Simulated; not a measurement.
# MoS₂: a line through an energy map, part 2 of 2

How does the energy of MoS₂ (P6_3/mmc, No. 194; 6 atoms in the cell) vary with amplitude of mode 16 (430 cm⁻¹), at amplitude of mode 10 (299 cm⁻¹) = −0.034 Å?

DFT LDA+D3(BJ), scalar-relativistic, plane waves, PAW.

### 9 The run at (−0.034 Å, 0.04 Å)

input.yaml

```yaml
crystal:
  lattice:
    - [3.0847526027, 0.0, 0.0]
    - [-1.5423763013, 2.6714741183, 0.0]
    - [0.0, 0.0, 11.4813913446]
  atoms:
    - { symbol: Mo, position: [0.3333333333, 0.6666666667, 0.25] }
    - { symbol: Mo, position: [0.6666666667, 0.3333333333, 0.75] }
    - { symbol: S, position: [0.3269136567, 0.6538273134, 0.6177271831] }
    - { symbol: S, position: [0.66024699, 0.32049398, 0.1177271831] }
    - { symbol: S, position: [0.33975301, 0.67950602, 0.8822728169] }
    - { symbol: S, position: [0.6730863433, 0.3461726866, 0.3822728169] }
basis:
  ecutwfc: 420
kpoints:
  mp_grid: { grid: [12, 12, 4] }
hamiltonian:
  xc: lda
  pseudopotentials: { kind: paw, paw: { folder: soft_1 } }
  dispersion: d3bj
scf:
  occupations: { method: gaussian, width: 0.05 }
output:
  forces: true
  stress: true
  eigenvalues: true
  write_density: true
  write_potential: true
  elf: true
  volumetric_format: npy
```

On the command line:

```sh
> dft run input.yaml --threads 2 --pin off --max-ram 4096MiB --backend cpu --events-out ev --progress --plain --runs-dir out
```

Log, shortened:

```text
[...]
SCF converged after 8 iterations
Free energy (F): -13172.524375 eV
[...]
E sigma→0 (E₀):  -13172.524375 eV
Fermi energy:    13.375311 eV
[...]
--- Forces (eV/Å), atoms counted from 1 ---
  atom   1  Mo    -0.00000000    -0.02197452     0.00091427
  atom   2  Mo     0.00000000     0.02197452    -0.00091427
  atom   3  S      0.00000000     0.38516380    -0.92650958
  atom   4  S      0.00000000     0.40879368    -0.92735009
  atom   5  S     -0.00000000    -0.40879368     0.92735009
  atom   6  S     -0.00000000    -0.38516380     0.92650958
[...]
--- Stress (GPa, compression-positive) ---
        3.311573      -0.000000      -0.000000
       -0.000000       3.302009      -3.748577
       -0.000000      -3.748577       8.165684
  P = ⅓ Tr σ = 4.9264 GPa (49.264 kbar)
--- Band table (eV; the first three rows and the last of 164) ---
[...]
```

Run time: 35 s. Hardware: 2 threads of Arm Neoverse N1, shared host; peak memory 0.57 GiB.

On the map this point reads 99 meV.

### 10 Point (−0.034 Å, 0.06 Å)

input.yaml

```yaml
crystal:
  lattice:
    - [3.0847526027, 0.0, 0.0]
    - [-1.5423763013, 2.6714741183, 0.0]
    - [0.0, 0.0, 11.4813913446]
  atoms:
    - { symbol: Mo, position: [0.3333333333, 0.6666666667, 0.25] }
    - { symbol: Mo, position: [0.6666666667, 0.3333333333, 0.75] }
    - { symbol: S, position: [0.3269136567, 0.6538273134, 0.6194691323] }
    - { symbol: S, position: [0.66024699, 0.32049398, 0.1194691323] }
    - { symbol: S, position: [0.33975301, 0.67950602, 0.8805308677] }
    - { symbol: S, position: [0.6730863433, 0.3461726866, 0.3805308677] }
basis:
  ecutwfc: 420
kpoints:
  mp_grid: { grid: [12, 12, 4] }
hamiltonian:
  xc: lda
  pseudopotentials: { kind: paw, paw: { folder: soft_1 } }
  dispersion: d3bj
scf:
  occupations: { method: gaussian, width: 0.05 }
output:
  forces: true
  stress: true
  eigenvalues: true
```

On the command line:

```sh
> dft run input.yaml --threads 2 --pin off --max-ram 4096MiB --backend cpu --events-out ev --progress --plain --runs-dir out
```

Log, shortened:

```text
Warning: <dir> the record states the generating functional pbe (its physics header spells it `PBE`), which answers neither for hamiltonian.xc's functional nor for the lda family's — results may be inconsistent (PPs are generated against a specific XC)
[...]
Warning: the engine holds no damping parameters fitted to this dispersion correction and functional, so the run takes those fitted to pbe (hamiltonian.dispersion, under Limitations)
Warning: RAYON_NUM_THREADS=2 ignored (pool sized by the plan → 2); use --threads N
[...]
[... 4 set-up lines as earlier in the session ...]
[...]
Crystal: 6 atoms, lattice volume = 94.616 Å³
Basis set: ecut = 420 eV, 1863 PW (Γ)
Bands: 32, of which v1, the nominal top of the filled ones, is band 26 counted from 1 (25 counted from 0)
[... 2 set-up lines as earlier in the session ...]
k-points: 164 of 576
[...]
SCF iter   1: F=—  HF=-13174.117371 eV  |F-HF|=—  |Δ(HF+E_count)|=         —  Δρ=6.31e-2  dr2=4.73e0  ethr=3.10e-3  ⟨swp⟩=9.3  Hψ=29225  notcnv=0
[...]
SCF iter   8: F=-13172.430842 eV  HF=-13172.430842 eV  |F-HF|=4.44e-10  |Δ(HF+E_count)|=   1.47e-8  Δρ=2.02e-6  dr2=3.93e-9  ethr=1.92e-10  ⟨swp⟩=12.9  Hψ=26371  notcnv=0
[...]
SCF converged after 8 iterations
Free energy (F): -13172.430842 eV
[...]
E sigma→0 (E₀):  -13172.430842 eV
Fermi energy:    13.430879 eV
[...]
--- Forces (eV/Å), atoms counted from 1 ---
  atom   1  Mo    -0.00000000    -0.02372726     0.00097844
  atom   2  Mo     0.00000000     0.02372726    -0.00097844
  atom   3  S      0.00000000     0.40354970    -1.41457912
  atom   4  S      0.00000000     0.42879904    -1.41548580
  atom   5  S     -0.00000000    -0.42879904     1.41548580
  atom   6  S     -0.00000000    -0.40354970     1.41457912
[...]
--- Stress (GPa, compression-positive) ---
        5.110608      -0.000000      -0.000000
       -0.000000       5.099920      -3.918902
       -0.000000      -3.918901      12.388042
  P = ⅓ Tr σ = 7.5329 GPa (75.329 kbar)
--- Band table (eV; the first three rows and the last of 164) ---
[...]
```

It took 27 s on 2 threads of Arm Neoverse N1, shared host; peak memory 0.58 GiB.

That is 193 meV from the zero.

### 11 Results

This closing draws on all 2 parts.

```
amplitude of mode 16 (430 cm⁻¹), largest displacement (Å)  step  energy (meV)  slope (meV per Å)  pressure (GPa)  band gap on the k-mesh (eV)  largest force on an atom (eV/Å)
                                                    −0.06     3           171              −4818            −6.2                        0.301                             1.25
                                                    −0.04     4            90              −3269            −4.2                        0.331                             0.88
                                                    −0.02     5            41              −1644            −2.1                        0.359                             0.54
                                                     0.00     7            25                 58             0.1                        0.384                             0.37
                                                     0.02     8            44               1842             2.4                        0.408                             0.60
                                                     0.04     9            99               3708             4.9                        0.429                             1.01
                                                     0.06    10           193               5660             7.5                        0.447                             1.48
```

Energies count from the relaxed high-symmetry cell. Slopes come from the forces (and the stress, where the cell changes), not from differences of energies.

| run | outcome |
| --- | --- |
| step 6, run with ecutwfc left out (against step 5) | 0.0 meV/atom |

In words: The lowest point computed on the line is at 0.00 Å, 25 meV from the zero. A fit to energies and slopes at the lowest point and its two neighbours puts the minimum at −0.001 Å, with a curvature of about 87000 meV per Å². The highest point computed, at 0.06 Å, lies 168 meV above the lowest. This is one cut through a surface in two coordinates; the map's lowest point lies off it.

These are semilocal Kohn-Sham gaps, which aren't the measured quantity. Such gaps usually fall short of the measured ones.
